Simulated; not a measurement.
# AlCu: a closer look at a trial structure

Aim: for this structure of AlCu, see whether it has a gap, which orbitals make up the states near it and how charge is shared, tighten the relaxation and test it by its phonons.

Program: an electronic-structure code. Level of theory: DFT PBE, scalar-relativistic, plane waves, PAW. These are calculated values, not measurements.

1 further run of the same task is left out (set aside as unsound or not needed).

### 1 The starting structure

The structure is monoclinic, space group C2/m (No. 12). Conventional cell: a = 12.096 Å, b = 4.100 Å, c = 6.939 Å, α = 90.00°, β = 124.93°, γ = 90.00°. Al (site symmetry 2/m) is surrounded by 6 Cu at 2.40 to 2.58 Å. Al (site symmetry m) is surrounded by 6 Cu at 2.46 to 2.66 Å. Around Al (site symmetry m) lie 8 Cu at 2.51 to 2.81 Å. Around Cu (site symmetry 2/m) lie 6 Al at 2.51 to 2.62 Å and 4 Cu at 2.56 to 2.58 Å. Around Cu (site symmetry m) lie 6 Al at 2.40 to 2.66 Å and 4 Cu at 2.56 to 2.66 Å. Around Cu (site symmetry m) lie 7 Al at 2.52 to 2.69 Å and 4 Cu at 2.58 to 2.66 Å.

Coordinates:

```cif
data_structure
_symmetry_space_group_name_H-M 'C2/m'
_symmetry_Int_Tables_number 12
_cell_length_a 12.0960
_cell_length_b 4.1001
_cell_length_c 6.9391
_cell_angle_alpha 90.000
_cell_angle_beta 124.932
_cell_angle_gamma 90.000
_cell_volume 282.14
loop_
_atom_site_label
_atom_site_type_symbol
_atom_site_symmetry_multiplicity
_atom_site_Wyckoff_symbol
_atom_site_fract_x
_atom_site_fract_y
_atom_site_fract_z
_atom_site_occupancy
Al1 Al 2 d 0.00000 0.50000 0.50000 1
Al2 Al 4 i 0.15550 0.00000 0.85025 1
Al3 Al 4 i 0.37858 0.00000 0.76114 1
Cu1 Cu 2 a 0.00000 0.00000 0.00000 1
Cu2 Cu 4 i 0.75790 0.50000 0.27464 1
Cu3 Cu 4 i 0.10949 0.00000 0.44648 1
```

At a tolerance of 0.05 Å it has space group C2/m (No. 12); it has 14.11 Å³/atom, an uncorrected energy of -0.22 eV/atom over the elements.

### 2 Electronic structure at the relaxed geometry

Contents of input.yaml:

```yaml
crystal:
  lattice:
    - [6.047976801, -2.0500666746, -0.0183127881]
    - [6.047976801, 2.0500666746, -0.0183127881]
    - [-3.9560925489, 0.0, 5.7008785255]
  atoms:
    - { symbol: Al, position: [0.5, 0.5, 0.5] }
    - { symbol: Al, position: [0.1554961207, 0.1554961207, 0.8502548237] }
    - { symbol: Al, position: [0.8445038793, 0.8445038793, 0.1497451763] }
    - { symbol: Al, position: [0.3785787463, 0.3785787463, 0.7611356789] }
    - { symbol: Al, position: [0.6214212537, 0.6214212537, 0.2388643211] }
    - { symbol: Cu, position: [0.0, 0.0, 0.0] }
    - { symbol: Cu, position: [0.2578993297, 0.2578993297, 0.2746441681] }
    - { symbol: Cu, position: [0.7421006703, 0.7421006703, 0.7253558319] }
    - { symbol: Cu, position: [0.109491347, 0.109491347, 0.4464804537] }
    - { symbol: Cu, position: [0.890508653, 0.890508653, 0.5535195463] }
basis:
  ecutwfc: 420
kpoints:
  mp_grid: { grid: [10, 10, 8] }
  band_path:
    path:
      - [[0.0, 0.0, 0.0], [-0.29273676, 0.29273676, 0.0]]
      - [[-0.70726324, -0.29273676, 0.0], [-0.5, -0.5, 0.0], [0.0, 0.0, 0.0], [-0.5, -0.5, 0.5], [-0.74992085, -0.25007915, 0.5]]
      - [[-0.25007915, 0.25007915, 0.5], [0.0, 0.0, 0.5], [0.0, 0.0, 0.0]]
      - [[-0.5, 0.0, 0.5], [0.0, 0.0, 0.0], [-0.5, 0.0, 0.0]]
    npoints: 14
hamiltonian:
  xc: pbe
scf:
  occupations: { method: gaussian, width: 0.1 }
  n_extra_bands: 25
output:
  forces: true
  stress: true
  eigenvalues: true
  populations: true
  dos: { projected: true, de: 0.02, nscf_kmesh: { grid: [12, 12, 10] } }
  bader: true
  write_density: true
  write_potential: true
  elf: true
  volumetric_format: npy
```

Command:

```bash
$ dft run input.yaml --threads 4 --pin off --max-ram 8192MiB --backend cpu --events-out ev --progress --plain --runs-dir out
```

Log:

```text
Warning: RAYON_NUM_THREADS=4 ignored (pool sized by the plan → 4); use --threads N
scf.n_extra_bands = 25 over 55 filled bands (N_el = 110.0): the run solves 80 bands
Engine: dft, aarch64-unknown-linux-gnu
Pseudopotentials: kind: paw
Pseudopotential: Al, paw, valence charge 3, recommended cutoff 420 eV (normal), Al.paw
Pseudopotential: Cu, paw, valence charge 19, recommended cutoff 420 eV (normal), Cu.paw
Functional definition: PBE
  parameter kappa = 0.804
  parameter beta = 0.06672455060314922
  exchange = pbe_x(kappa = kappa, mu = beta*pi^2/3)
  correlation = pbe_c(beta = beta)
Crystal: 10 atoms, lattice volume = 141.071 Å³
Basis set: ecut = 420 eV, 2771 PW (Γ), exchange–correlation on 90×90×96 points (8 copies of the dense FFT grid, shifted against one another)
Bands: 80, of which v1, the nominal top of the filled ones, is band 55 counted from 1 (54 counted from 0)
Symmetry: 4 space group operations
Space group: C2/m (ITA 12), of the structure as read, at distance tolerance 5.2e-5 Å
k-points: 227 of 800
Non-local potential: Al, projectors of the file, l = 0: 2, l = 1: 2, l = 2: 1
Non-local potential: Cu, projectors of the file, l = 0: 3, l = 1: 2, l = 2: 3, l = 3: 1
PAW form: soft (Blöchl's): semilocal exchange-correlation on the pseudo side does not see the compensation charge
PAW one-centre angular grid: Al, 110 points (default); XC on 64 Gauss nodes
PAW one-centre angular grid: Cu, 590 points (default); XC on 64 Gauss nodes
Initial density: superposition of atomic densities (neutral atoms: chi_scale 0, normalization atom), corrected by the library's trained network
Initial wavefunctions: pseudopotential atomic-orbital guess
Functional: x = pbe(κ = 0.804, μ = 0.2195149727645171), c = pbe(β = 0.06672455060314922)
SCF iter   1: F=—  HF=-35815.591998 eV  |F-HF|=—  |Δ(HF+E_count)|=         —  Δρ=3.28e-3  dr2=1.29e-2  ethr=1.77e-3  ⟨swp⟩=5.3  Hψ=71207  notcnv=0  defer=2279
preconditioner: auto → Kerker (q_TF=auto, 2.617 Å⁻¹)  [metal: Δε(μ)=0.008 eV  Ē_g=10.625 eV  σ=0.100 eV  W_gap=0.04  n_scr=46 (ndim 8)  ℏωp=26.2 eV  f_vac=0.000  D(μ)=1.95/eV (n_scr^D=6)]
SCF iter   2: F=—  HF=-35815.590998 eV  |F-HF|=—  |Δ(HF+E_count)|=   1.00e-3  Δρ=1.22e-3  dr2=3.25e-3  ethr=1.18e-5  ⟨swp⟩=2.2  Hψ=26601  notcnv=0  defer=2468
SCF iter   3: F=—  HF=-35815.590725 eV  |F-HF|=—  |Δ(HF+E_count)|=   2.74e-4  Δρ=8.26e-4  dr2=1.59e-3  ethr=2.96e-6  ⟨swp⟩=2.5  Hψ=24238  notcnv=0  defer=2468
SCF iter   4: F=—  HF=-35815.590476 eV  |F-HF|=—  |Δ(HF+E_count)|=   2.48e-4  Δρ=1.87e-4  dr2=1.69e-4  ethr=1.44e-6  ⟨swp⟩=2.6  Hψ=21188  notcnv=0  defer=2468
SCF iter   5: F=—  HF=-35815.590454 eV  |F-HF|=—  |Δ(HF+E_count)|=   2.25e-5  Δρ=2.40e-4  dr2=6.07e-5  ethr=1.54e-7  ⟨swp⟩=2.0  Hψ=21054  notcnv=0  defer=2468
SCF iter   6: F=—  HF=-35815.590386 eV  |F-HF|=—  |Δ(HF+E_count)|=   6.83e-5  Δρ=8.67e-5  dr2=8.61e-6  ethr=5.52e-8  ⟨swp⟩=2.0  Hψ=21076  notcnv=0  defer=2468
SCF iter   7: F=—  HF=-35815.590385 eV  |F-HF|=—  |Δ(HF+E_count)|=   5.13e-7  Δρ=1.92e-5  dr2=7.77e-7  ethr=7.83e-9  ⟨swp⟩=2.0  Hψ=20593  notcnv=0  defer=2468
SCF iter   8: F=—  HF=-35815.590385 eV  |F-HF|=—  |Δ(HF+E_count)|=   1.84e-8  Δρ=8.29e-6  dr2=8.23e-8  ethr=9.09e-11  ⟨swp⟩=14.0  Hψ=139461  notcnv=0
SCF iter   9: F=-35815.590385 eV  HF=-35815.590385 eV  |F-HF|=4.00e-8  |Δ(HF+E_count)|=   4.39e-9  Δρ=5.99e-6  dr2=3.02e-8  ethr=7.48e-11  ⟨swp⟩=7.0  Hψ=87830  notcnv=0
SCF 1 converged in 9 iterations: F = -35815.590385 eV  dr2 = 3.02e-8
NSCF: frozen V_eff on 130 k-points
NSCF: frozen V_eff on 398 k-points
SCF converged after 9 iterations
Free energy (F): -35815.590385 eV
Harris-Foulkes:  -35815.590385 eV  (|F-HF|=4.00e-8)
Internal energy: -35815.580574 eV  (E = F + TS)
E sigma→0 (E₀):  -35815.585480 eV
Entropy (-TS):   -0.009810 eV (-0.981 meV/atom)
Fermi energy:    11.923467 eV
--- Per-component energies (eV) ---
  E_band       = -2249.745448
  E_kinetic    = 1615.001368
  E_local      = -28359.763690  (includes V_loc(G=0)·N_el)
  E_nonlocal   = 1979.644962
  E_hartree    = 12745.798052
  E_xc         = -650.716250
  E_vxc        = -728.481581  (∫ρ·V_xc dr)
  E_paw        = -10634.703658  (= ΣΔE_a)
  E_vpaw       = -2247.736300  (= ΣTr[D̂ρ^β])
  E_aug_tail   = 0.001376  (compensation charges beyond the density's cutoff)
  E_ewald      = -12510.842735
  E_smearing   = -0.009810  (= −TS)
  E_closure    = 0.000000  (closes the sum)
  Σ components = -35815.590385   (vs F -35815.590385, Δ=0.00e0)
--- Forces (eV/Å), atoms counted from 1 ---
  atom   1  Al     0.00000000     0.00000000     0.00000000
  atom   2  Al     0.00134603     0.00000000     0.00018802
  atom   3  Al    -0.00134603     0.00000000    -0.00018802
  atom   4  Al    -0.00461951     0.00000000    -0.00325040
  atom   5  Al     0.00461951     0.00000000     0.00325040
  atom   6  Cu     0.00000000     0.00000000     0.00000000
  atom   7  Cu     0.00071510     0.00000000     0.00088332
  atom   8  Cu    -0.00071510     0.00000000    -0.00088332
  atom   9  Cu     0.00037811     0.00000000    -0.00321184
  atom  10  Cu    -0.00037811     0.00000000     0.00321184
  max |Σ_I F_I| component: 8.67e-19 eV/Å
--- Stress (GPa, compression-positive) ---
        0.017018       0.000000       0.005590
        0.000000       0.005627       0.000000
        0.005590       0.000000       0.006737
  P = ⅓ Tr σ = 0.0098 GPa (0.098 kbar)
--- Band table (eV; the first three rows and the last of 227) ---
  k-point 0: bands = ["-101.8230", "-101.8229", "-101.7412", "-101.7411", "-101.6808", "-59.2120", "-59.2105", "-59.1747", "-59.1740", "-59.1583", "-59.1579", "-59.1263", "-59.1255", "-59.1009", "-59.0982", "-59.0927", "-59.0793", "-59.0786", "-59.0214", "-58.9953", "1.1279", "5.1830", "5.2126", "5.4178", "5.5594", "6.3502", "6.4567", "6.9865", "7.0703", "7.2320", "7.2895", "7.3859", "7.4345", "7.4881", "7.6164", "7.7577", "7.8508", "7.8509", "7.9284", "7.9535", "8.1300", "8.1479", "8.2567", "8.3211", "8.3848", "8.4447", "8.6627", "8.7175", "8.9882", "9.1944", "9.3237", "9.6824", "11.4258", "11.7039", "12.8335", "13.0756", "13.1953", "13.8539", "13.9260", "14.0373", "15.0387", "15.6065", "17.9131", "18.0201", "18.1529", "18.2310", "18.3040", "18.4863", "18.5220", "18.8463", "19.3184", "19.3715", "19.7353", "19.7848", "19.9816", "20.3240", "22.1073", "22.3304", "22.3766", "22.9901"]
  k-point 1: bands = ["-101.8230", "-101.8229", "-101.7412", "-101.7411", "-101.6808", "-59.2121", "-59.2104", "-59.1747", "-59.1740", "-59.1583", "-59.1579", "-59.1263", "-59.1255", "-59.1010", "-59.0981", "-59.0927", "-59.0794", "-59.0786", "-59.0215", "-58.9953", "1.1984", "4.4906", "5.0698", "5.6360", "5.9138", "6.3268", "6.6356", "7.0042", "7.0859", "7.2316", "7.3569", "7.3836", "7.4372", "7.4645", "7.6424", "7.6882", "7.7496", "7.8383", "7.9629", "8.0612", "8.1430", "8.1480", "8.2959", "8.3789", "8.3978", "8.4626", "8.6473", "8.6968", "8.9663", "9.2235", "9.3540", "9.9460", "11.1951", "11.9520", "12.6202", "12.6217", "13.1207", "13.6834", "14.0444", "14.3473", "15.5099", "16.0764", "16.7599", "17.3954", "17.5924", "17.8752", "18.1103", "18.4705", "18.5993", "18.9161", "19.3837", "19.6698", "20.0447", "20.1630", "20.7019", "20.9852", "21.5386", "22.1716", "22.3827", "22.7341"]
  k-point 2: bands = ["-101.8230", "-101.8229", "-101.7412", "-101.7411", "-101.6807", "-59.2123", "-59.2102", "-59.1747", "-59.1740", "-59.1583", "-59.1579", "-59.1262", "-59.1255", "-59.1010", "-59.0978", "-59.0927", "-59.0795", "-59.0785", "-59.0216", "-58.9953", "1.4070", "3.6955", "4.8775", "5.5829", "6.1621", "6.6045", "6.7679", "7.0559", "7.1550", "7.3107", "7.3804", "7.4024", "7.4392", "7.4760", "7.5477", "7.6741", "7.7129", "7.7587", "8.0819", "8.0919", "8.1402", "8.1978", "8.3489", "8.4226", "8.5189", "8.5400", "8.6094", "8.6378", "8.9008", "9.1659", "9.9200", "10.4968", "10.9817", "11.7186", "11.8062", "12.8568", "12.9505", "13.7605", "14.0263", "15.1486", "15.2474", "15.8107", "16.3228", "16.4612", "17.0869", "17.3844", "17.9638", "18.4804", "18.8195", "19.1982", "19.2289", "19.5699", "20.2375", "20.8726", "21.1649", "21.5169", "21.6347", "22.0635", "22.0806", "22.2670"]
  k-point 226: bands = ["-101.8230", "-101.8229", "-101.7412", "-101.7411", "-101.6807", "-59.2120", "-59.2104", "-59.1747", "-59.1740", "-59.1582", "-59.1580", "-59.1262", "-59.1257", "-59.1014", "-59.0976", "-59.0927", "-59.0801", "-59.0779", "-59.0214", "-58.9953", "2.2066", "2.3433", "4.8390", "5.2844", "6.6127", "6.8520", "6.8892", "7.0661", "7.0937", "7.2579", "7.3616", "7.4711", "7.4925", "7.5400", "7.5456", "7.7956", "7.8377", "7.9139", "7.9524", "8.0387", "8.1101", "8.2096", "8.2355", "8.2736", "8.3859", "8.3879", "8.6895", "8.7265", "8.9211", "9.7911", "10.3370", "10.7689", "11.6613", "11.8000", "11.8472", "12.7037", "12.8072", "13.3767", "13.3834", "13.5487", "15.2879", "15.3661", "16.1710", "16.5802", "17.5001", "17.8295", "18.2996", "18.4114", "18.9671", "19.3017", "19.3479", "19.4417", "19.5864", "19.6421", "20.6717", "20.8840", "21.4378", "21.7237", "21.7961", "22.8854"]
--- Löwdin populations: 10 sites ---
  site symbol       q [e]
     0     Al      3.4617
     1     Al      3.4024
     2     Al      3.4024
     3     Al      3.5966
     4     Al      3.5966
     5     Cu     18.3707
     6     Cu     18.3539
     7     Cu     18.3539
     8     Cu     18.3559
     9     Cu     18.3559
  spilling = 0.006818 (of n_electrons = 110.000000)
--- Bader charges: 10 sites ---
  site symbol  charge [e]  shift [e]
     0     Al      1.2128     0.0002
     1     Al      1.1883     0.0012
     2     Al      1.1883     0.0012
     3     Al      1.3198     0.0009
     4     Al      1.3198     0.0009
     5     Cu     -1.1341     0.0027
     6     Cu     -1.4125     0.0009
     7     Cu     -1.4125     0.0009
     8     Cu     -1.1349     0.0000
     9     Cu     -1.1349     0.0000
  estimated error of the sums over rays = 8.6e-4 e
```

Run time: 2.5 min. Hardware: 4 threads of Arm Neoverse V2, shared host; peak memory 2.8 GiB.

By site:

| atom | Löwdin electrons | Bader charge (e) | Bader volume (Å³) |
| --- | --- | --- | --- |
| Al1 | 3.46 | +1.21 | 10.1 |
| Al2 | 3.40 | +1.19 | 11.0 |
| Al3 | 3.40 | +1.19 | 11.0 |
| Al4 | 3.60 | +1.32 | 9.9 |
| Al5 | 3.60 | +1.32 | 9.9 |
| Cu6 | 18.37 | -1.13 | 17.9 |
| Cu7 | 18.35 | -1.41 | 18.6 |
| Cu8 | 18.35 | -1.41 | 18.6 |
| Cu9 | 18.36 | -1.13 | 17.1 |
| Cu10 | 18.36 | -1.13 | 17.1 |

The Löwdin counts miss 0.75 of the 110 electrons, which the atomic orbitals do not span, so they are no charges.

From bands.tsv, the levels nearest the Fermi level at the path's corners, in eV from the Fermi level:

| point | band 52 | band 53 | band 54 | band 55 | band 56 | band 57 | band 58 | band 59 |
| --- | --- | --- | --- | --- | --- | --- | --- | --- |
| Γ | -2.24 | -0.50 | -0.22 | 0.91 | 1.15 | 1.27 | 1.93 | 2.00 |
| C | -2.08 | -2.07 | -1.57 | -1.02 | -1.01 | 0.57 | 1.24 | 1.70 |
| C2 | -2.08 | -2.07 | -1.57 | -1.02 | -1.01 | 0.57 | 1.24 | 1.70 |
| Y2 | -1.29 | -0.04 | 0.58 | 0.92 | 2.36 | 2.54 | 2.88 | 2.92 |
| Γ | -2.24 | -0.50 | -0.22 | 0.91 | 1.15 | 1.27 | 1.93 | 2.00 |
| M2 | -1.16 | -0.26 | -0.12 | -0.08 | 0.78 | 0.88 | 1.45 | 1.46 |
| D | -2.68 | -2.51 | -1.61 | -1.34 | 0.90 | 1.13 | 1.73 | 2.14 |
| D2 | -2.68 | -2.51 | -1.61 | -1.34 | 0.90 | 1.13 | 1.73 | 2.14 |
| A | -1.02 | -0.64 | -0.28 | -0.20 | 0.88 | 1.26 | 1.32 | 1.72 |
| Γ | -2.24 | -0.50 | -0.22 | 0.91 | 1.15 | 1.27 | 1.93 | 2.00 |
| L2 | -2.17 | -2.15 | -1.71 | -0.71 | 0.31 | 0.65 | 0.74 | 1.07 |
| Γ | -2.24 | -0.50 | -0.22 | 0.91 | 1.15 | 1.27 | 1.93 | 2.00 |
| V2 | -3.03 | -2.46 | -2.10 | -1.30 | -0.76 | 0.02 | 2.16 | 2.21 |

States per cell in windows of 1 eV, from dos.tsv and pdos.tsv (zero at the Fermi level):

```
from  to  total  Al 3s  Al 3p  Cu 4s  Cu 3d
  -8  -7   2.15   0.70   0.82   0.41   0.19
  -7  -6   3.22   1.04   0.98   0.32   0.83
  -6  -5   6.01   0.75   1.31   0.37   3.53
  -5  -4  20.76   0.27   1.68   0.36  18.35
  -4  -3  23.28   0.27   1.18   0.19  21.52
  -3  -2   5.18   0.45   1.72   0.24   2.65
  -2  -1   3.77   0.37   2.05   0.17   1.00
  -1   0   2.49   0.30   1.42   0.13   0.45
   0   1   2.35   0.42   1.20   0.19   0.30
   1   2   3.67   0.94   1.38   0.60   0.34
   2   3   4.17   0.77   1.76   0.72   0.25
   3   4   3.95   0.60   1.66   0.62   0.15
   4   5   4.23   0.56   1.75   0.61   0.11
   5   6   4.35   0.44   1.84   0.57   0.08
```

Below -8 eV lie 43 or so more states.

The maps below are laid out on this run's own conventional cell (a, b, c = 12.096, 4.100, 6.939 Å).

Density in a lattice plane of the grid's cell (edges 12.10 and 6.94 Å, at 0.000 of the third edge), which holds Al and Cu.

Values in e/Å³, 6 rows by 12 columns:
```
 0.29  0.20  0.07  0.16  0.16  0.09  0.13  0.06  0.15  2.41  0.55  0.40
 0.33  0.22  0.27  0.22  0.11  0.20  0.16  0.21  1.34 11.98  0.26  3.23
 0.17  3.54  4.92  0.17  0.23  0.26  0.06  0.26  0.23  0.17  4.92  3.54
 0.33  3.23  0.26 11.98  1.34  0.21  0.16  0.20  0.11  0.22  0.27  0.22
 0.29  0.40  0.55  2.41  0.15  0.06  0.13  0.09  0.16  0.16  0.07  0.20
69.88  0.39  0.27  0.19  0.07  0.11  0.22  0.11  0.07  0.19  0.27  0.39
```
Columns run along the first of these edges and rows up along the second, over one cell in 12 and 6 even steps from the bottom left corner. Atoms in the plane (fractional): Al at (0.50, 0.50), Al at (0.16, 0.85), Al at (0.84, 0.15), Al at (0.38, 0.76), Al at (0.62, 0.24), Cu at (0.00, 0.00), Cu at (0.26, 0.27), Cu at (0.74, 0.73), Cu at (0.11, 0.45), Cu at (0.89, 0.55).

ELF in the same plane.

Values, 6 rows by 12 columns:
```
0.25 0.50 0.12 0.45 0.36 0.04 0.34 0.12 0.35 0.22 0.17 0.18
0.24 0.50 0.39 0.51 0.06 0.52 0.46 0.56 0.21 0.44 0.25 0.24
0.26 0.26 0.29 0.31 0.31 0.59 0.17 0.59 0.31 0.31 0.29 0.26
0.24 0.24 0.25 0.44 0.21 0.56 0.46 0.52 0.06 0.51 0.39 0.50
0.25 0.18 0.17 0.22 0.35 0.12 0.34 0.04 0.36 0.45 0.12 0.50
0.93 0.19 0.68 0.61 0.13 0.32 0.73 0.32 0.13 0.61 0.68 0.19
```
Columns run along the first of these edges and rows up along the second, over one cell in 12 and 6 even steps from the bottom left corner. Atoms in the plane (fractional): Al at (0.50, 0.50), Al at (0.16, 0.85), Al at (0.84, 0.15), Al at (0.38, 0.76), Al at (0.62, 0.24), Cu at (0.00, 0.00), Cu at (0.26, 0.27), Cu at (0.74, 0.73), Cu at (0.11, 0.45), Cu at (0.89, 0.55).

Both are smooth fields of the valence electrons: close to the nuclei they are not physical.

Maxima of ELF outside the ion cores: 0.74 on the Al–Al line, 1.1 Å from Al; 0.69 on the Al–Cu line, 1.0 Å from Al; 0.64 beside Al, off the lines to its neighbours, 1.0 Å from Al.

[end of part 1 of 3]
